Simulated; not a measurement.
# CH10AlBSi2: single points with varied inputs, part 2 of 2

Gaussian basis; the settings change from run to run.

## 8. BLYP/cc-pVTZ-DK

Options: D3(BJ) dispersion.

Input file in.yaml:

```yaml
crystal:
  periodic: [false, false, false]
  atoms:
    - {symbol: Si, position_ang: [-0.047259, 0.815068, 1.730973]}
    - {symbol: C, position_ang: [1.501247, -0.280929, 1.499926]}
    - {symbol: B, position_ang: [0.801020, -1.293514, 0.586109]}
    - {symbol: Al, position_ang: [0.385508, -1.033558, -1.483056]}
    - {symbol: Si, position_ang: [-1.437181, 0.414426, -2.297616]}
    - {symbol: H, position_ang: [-0.049950, 1.394846, 3.098379]}
    - {symbol: H, position_ang: [-0.044665, 1.894861, 0.711619]}
    - {symbol: H, position_ang: [-1.296018, 0.020937, 1.561987]}
    - {symbol: H, position_ang: [2.238065, 0.394493, 1.059585]}
    - {symbol: H, position_ang: [1.824267, -0.625166, 2.484476]}
    - {symbol: H, position_ang: [0.331470, -2.265412, 1.122840]}
    - {symbol: H, position_ang: [1.258484, -1.782354, -2.591011]}
    - {symbol: H, position_ang: [-0.873855, 1.740116, -2.698245]}
    - {symbol: H, position_ang: [-2.138442, -0.133406, -3.495121]}
    - {symbol: H, position_ang: [-2.474591, 0.688793, -1.261446]}
basis:
  gaussian: {orbitals: cc-pVTZ-DK}
hamiltonian: {xc: {name: BLYP}, dispersion: d3bj}
```

Launch:

```
$ dft run in.yaml --threads 4 --pin off --events-out ev --progress --plain --max-ram 10444MiB
```

The program printed:

```text
Functional definition: BLYP
  name "BLYP"
  cite "Becke, Phys. Rev. A 38, 3098 (1988) doi:10.1103/PhysRevA.38.3098"
  cite "Lee, Yang & Parr, Phys. Rev. B 37, 785 (1988) doi:10.1103/PhysRevB.37.785"
  parameter beta = 0.0042
  parameter a = 0.04918
  parameter b = 0.132
  parameter c = 0.2533
  parameter d = 0.349
  exchange = b88_x(beta = beta)
  correlation = lyp_c(a = a, b = b, c = c, d = d)
1786 factors; their error is unknown
mean field evaluation 1: about -24260.8249 eV, gradient 6.8e1 eV
mean field evaluation 2: about -24203.8679 eV, gradient 1.3e2 eV
mean field evaluation 4: about -24271.9621 eV, gradient 1.6e1 eV
mean field evaluation 8: about -24272.8037 eV, gradient 9.0e-2 eV
mean field evaluation 16: about -24272.7327 eV, gradient 1.1e-4 eV
mean field -24272.73270943 eV, -892.0064744224 hartree, gradient 5.8e-5 eV, S^2 0.000000; 0 other end points of the search recorded, 0 dependent functions left out
reference -24272.73319140 eV, -892.0064921344 hartree; 31, 31 occupied and 271, 271 virtual orbitals, 1786 factors
Total energy: -24273.53977044 eV, -892.0361333674 hartree
Relativity: scalar
```

Run time: 1.8 s. Hardware: 4 threads of Intel Xeon Platinum 8488C, shared host.

## 9. B2PLYP/STO-3G

Options: charge +1, multiplicity 2, coordinates scaled by 1.12, a point charge of 2.00 e beside it, high accuracy.

Input file in.yaml:

```yaml
crystal:
  periodic: [false, false, false]
  atoms:
    - {symbol: Si, position_ang: [-0.052930, 0.912876, 1.938690]}
    - {symbol: C, position_ang: [1.681397, -0.314640, 1.679918]}
    - {symbol: B, position_ang: [0.897143, -1.448736, 0.656443]}
    - {symbol: Al, position_ang: [0.431769, -1.157584, -1.661023]}
    - {symbol: Si, position_ang: [-1.609643, 0.464157, -2.573330]}
    - {symbol: H, position_ang: [-0.055944, 1.562227, 3.470185]}
    - {symbol: H, position_ang: [-0.050024, 2.122244, 0.797014]}
    - {symbol: H, position_ang: [-1.451540, 0.023449, 1.749426]}
    - {symbol: H, position_ang: [2.506633, 0.441832, 1.186735]}
    - {symbol: H, position_ang: [2.043179, -0.700186, 2.782613]}
    - {symbol: H, position_ang: [0.371247, -2.537261, 1.257581]}
    - {symbol: H, position_ang: [1.409502, -1.996236, -2.901933]}
    - {symbol: H, position_ang: [-0.978718, 1.948930, -3.022034]}
    - {symbol: H, position_ang: [-2.395055, -0.149415, -3.914536]}
    - {symbol: H, position_ang: [-2.771542, 0.771448, -1.412820]}
basis:
  gaussian: {orbitals: STO-3G, point_charges: [{charge: 2.00, position_ang: [7.026, -0.885, 0.153]}]}
total_charge: 1
magnetization: {spin_polarized: true, initial_magnetization: 1}
hamiltonian: {xc: {name: B2PLYP}}
accuracy: high
output: {forces: true}
```

Launched as before.

The program printed (excerpt; [...] marks lines left out):

```text
Functional definition: B2PLYP
  name "B2PLYP"
  cite "Grimme, J. Chem. Phys. 124, 034108 (2006) doi:10.1063/1.2148954"
  cite "Becke, Phys. Rev. A 38, 3098 (1988) doi:10.1103/PhysRevA.38.3098"
  cite "Lee, Yang & Parr, Phys. Rev. B 37, 785 (1988) doi:10.1103/PhysRevB.37.785"
[...]
952 factors; integrals over basis functions are off by at most 3.8e-8 eV
[...]
mean field -23910.35490848 eV, -878.6893358662 hartree, gradient 9.7e-8 eV, S^2 0.788219; 2 other end points of the search recorded, 0 dependent functions left out
17 core orbitals not correlated: weight in the atoms' cores, before any rotation towards them, 1.000 or more for the frozen orbitals, at most 0.000 for the correlated occupied ones
reference -23910.35493982 eV, -878.6893370179 hartree; 14, 13 occupied and 16, 17 virtual orbitals, 952 factors
second order -9.04768930 eV of doubles, -0.00000000 eV of singles
[...]
Atom 5 at    -0.055944     1.562227     3.470185 Å, force     0.208941    -1.577710    -3.523778 eV/Å
Atom 6 at    -0.050024     2.122244     0.797014 Å, force     0.195638    -2.922654     2.498291 eV/Å
Atom 7 at    -1.451540     0.023449     1.749426 Å, force     3.358728     1.917270     0.309074 eV/Å
Atom 8 at     2.506633     0.441832     1.186735 Å, force    -2.361895    -2.317510     1.445925 eV/Å
Atom 9 at     2.043179    -0.700186     2.782613 Å, force    -1.074557     0.894571    -3.427178 eV/Å
Atom 10 at     0.371247    -2.537261     1.257581 Å, force     1.270240     2.852222    -2.035431 eV/Å
Atom 11 at     1.409502    -1.996236    -2.901933 Å, force    -2.202884     1.998790     2.640151 eV/Å
Atom 12 at    -0.978718     1.948930    -3.022034 Å, force    -0.866294    -3.459978     1.150125 eV/Å
Atom 13 at    -2.395055    -0.149415    -3.914536 Å, force     2.080831     0.838524     2.977585 eV/Å
Atom 14 at    -2.771542     0.771448    -1.412820 Å, force     2.848428    -0.994238    -2.250199 eV/Å
Dipole moment:    -0.412908    -0.210922    -0.867420 e Å
```

Run time: 6 s. Hardware: 4 threads of Intel Xeon Platinum 8488C, shared host.

Largest force 4.121 eV/Å, ⟨S²⟩ 0.788.

## 10. RPA/aug-cc-pVDZ

Options: coordinates scaled by 0.92.

Input file in.yaml:

```yaml
crystal:
  periodic: [false, false, false]
  atoms:
    - {symbol: Si, position_ang: [-0.043478, 0.749862, 1.592495]}
    - {symbol: C, position_ang: [1.381147, -0.258454, 1.379932]}
    - {symbol: B, position_ang: [0.736939, -1.190033, 0.539221]}
    - {symbol: Al, position_ang: [0.354667, -0.950873, -1.364411]}
    - {symbol: Si, position_ang: [-1.322207, 0.381272, -2.113806]}
    - {symbol: H, position_ang: [-0.045954, 1.283258, 2.850509]}
    - {symbol: H, position_ang: [-0.041092, 1.743272, 0.654690]}
    - {symbol: H, position_ang: [-1.192337, 0.019262, 1.437028]}
    - {symbol: H, position_ang: [2.059020, 0.362934, 0.974818]}
    - {symbol: H, position_ang: [1.678325, -0.575153, 2.285718]}
    - {symbol: H, position_ang: [0.304952, -2.084179, 1.033013]}
    - {symbol: H, position_ang: [1.157805, -1.639766, -2.383730]}
    - {symbol: H, position_ang: [-0.803947, 1.600907, -2.482385]}
    - {symbol: H, position_ang: [-1.967366, -0.122734, -3.215512]}
    - {symbol: H, position_ang: [-2.276624, 0.633690, -1.160531]}
basis:
  gaussian: {orbitals: aug-cc-pVDZ}
hamiltonian: {xc: {name: PBE0}}
correlation: {method: rpa}
```

Launched as before.

The program printed (excerpt; [...] marks lines left out):

```text
Functional definition: PBE0
  name "PBE0"
  cite "Adamo & Barone, J. Chem. Phys. 110, 6158 (1999) doi:10.1063/1.478522"
  cite "Perdew, Burke & Ernzerhof, Phys. Rev. Lett. 77, 3865 (1996) doi:10.1103/PhysRevLett.77.3865"
  parent pbe
[...]
2133 factors; integrals over basis functions are off by at most 5.8e-4 eV
[...]
mean field -24212.17555462 eV, -889.7810400304 hartree, gradient 3.9e-6 eV, S^2 0.000000; 0 other end points of the search recorded, 0 dependent functions left out
17 core orbitals not correlated: weight in the atoms' cores, before any rotation towards them, 1.000 or more for the frozen orbitals, at most 0.000 for the correlated occupied ones
reference -24163.08838521 eV, -887.9771198269 hartree; 14, 14 occupied and 186, 186 virtual orbitals, 2133 factors
Total energy: -24187.54028122 eV, -888.8757104311 hartree
```

It took 5.5 s on 4 threads of Intel Xeon Platinum 8488C, shared host; peak memory 0.85 GiB.

## 11. The runs in one table

```
              level  charge  multiplicity               geometry  functions  energy (eV)   time
  revPBE/def2-TZVPD       0             1  relaxed, point charge        293   -24223.396  2.6 s
    PBE0/def2-mTZVP       0             1                 shaken        134   -24206.594  2.1 s
 wB97X-V/def2-TZVPD       0             1                 shaken        293   -24224.164   10 s
 PBEsol/aug-cc-pVTZ       0             1                relaxed        472   -24161.575  5.5 s
B2GP-PLYP/def2-SVPD       0             1                 shaken        192   -24195.738  3.4 s
      RPBE/def2-SVP       1             2                relaxed        132   -24210.615    6 s
    BLYP/cc-pVTZ-DK       0             1                relaxed        302   -24273.540  1.8 s
      B2PLYP/STO-3G       1             2   scaled, point charge         47   -23912.798    6 s
    RPA/aug-cc-pVDZ       0             1                 scaled        217   -24187.540  5.5 s
```

## 12. Outcome

What follows sums up all 2 parts.

| quantity | value |
| --- | --- |
| runs | 9 |
| quickest | BLYP/cc-pVTZ-DK, 1.8 s |
| slowest | wB97X-V/def2-TZVPD, 10 s |
| spread of total energies, same state and geometry | 112.0 eV |

In words: wB97X-V/def2-TZVPD took 6 times as long as BLYP/cc-pVTZ-DK. The jobs differ in tasks and options as well as level. Total energies at one charge and spin differ by 112 eV between levels, so only differences within one level mean anything. Some of these runs are scalar-relativistic and others not, which shifts the totals of all-electron atoms past neon by several eV an atom and more; core potentials, where a basis has them, take the core out of the total altogether. At the PBE0-D4/def2-TZVP geometry and in the same state, the sound runs without point charges leave forces up to 0.31 eV/Å (PBEsol/aug-cc-pVTZ), against 19.3 eV/Å where the atoms were moved.
